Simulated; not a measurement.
IrRh3: the effect of functional

IrRh3:

```
Ir Rh
1.0
    -1.90678    1.90678    3.81949
     1.90678   -1.90678    3.81949
     1.90678    1.90678   -3.81949
Ir Rh
1 3
Direct
  0.00000 0.00000 0.00000
  0.50000 0.50000 0.00000
  0.25000 0.75000 0.50000
  0.75000 0.25000 0.50000
```

The cell comes from a database or a generator and needn't be the stable form of this composition.

Alike in all runs:

- Program: an electronic-structure code
- Task: band structure
- Potentials or basis: all-electron LAPW, scalar-relativistic
- Basis error allowed: 0.002 eV/atom
- k mesh: 10 × 10 × 10
- Occupations: fermi-dirac, width 0.05 eV
- Spin: no spin polarisation

Task: One run gave: pressure -5.9 GPa. Which functional did it use?
A. r2SCAN
B. PBEsol
C. LDA

Result: B.

| functional | cutoff | pressure (GPa) |
| --- | --- | --- |
| PBEsol | 261 eV | -5.9 |
| LDA | 260 eV | -11.8 |
| r2SCAN | 261 eV | -1.3 |

Not every run made on this cell is shown here.

Timing: 3 timed runs behind this (inputs of 4 atoms) took 2 to 2.2 min of wall time each, on 2 threads of Arm Neoverse V1. The hosts were shared with other jobs. The program was a development build.
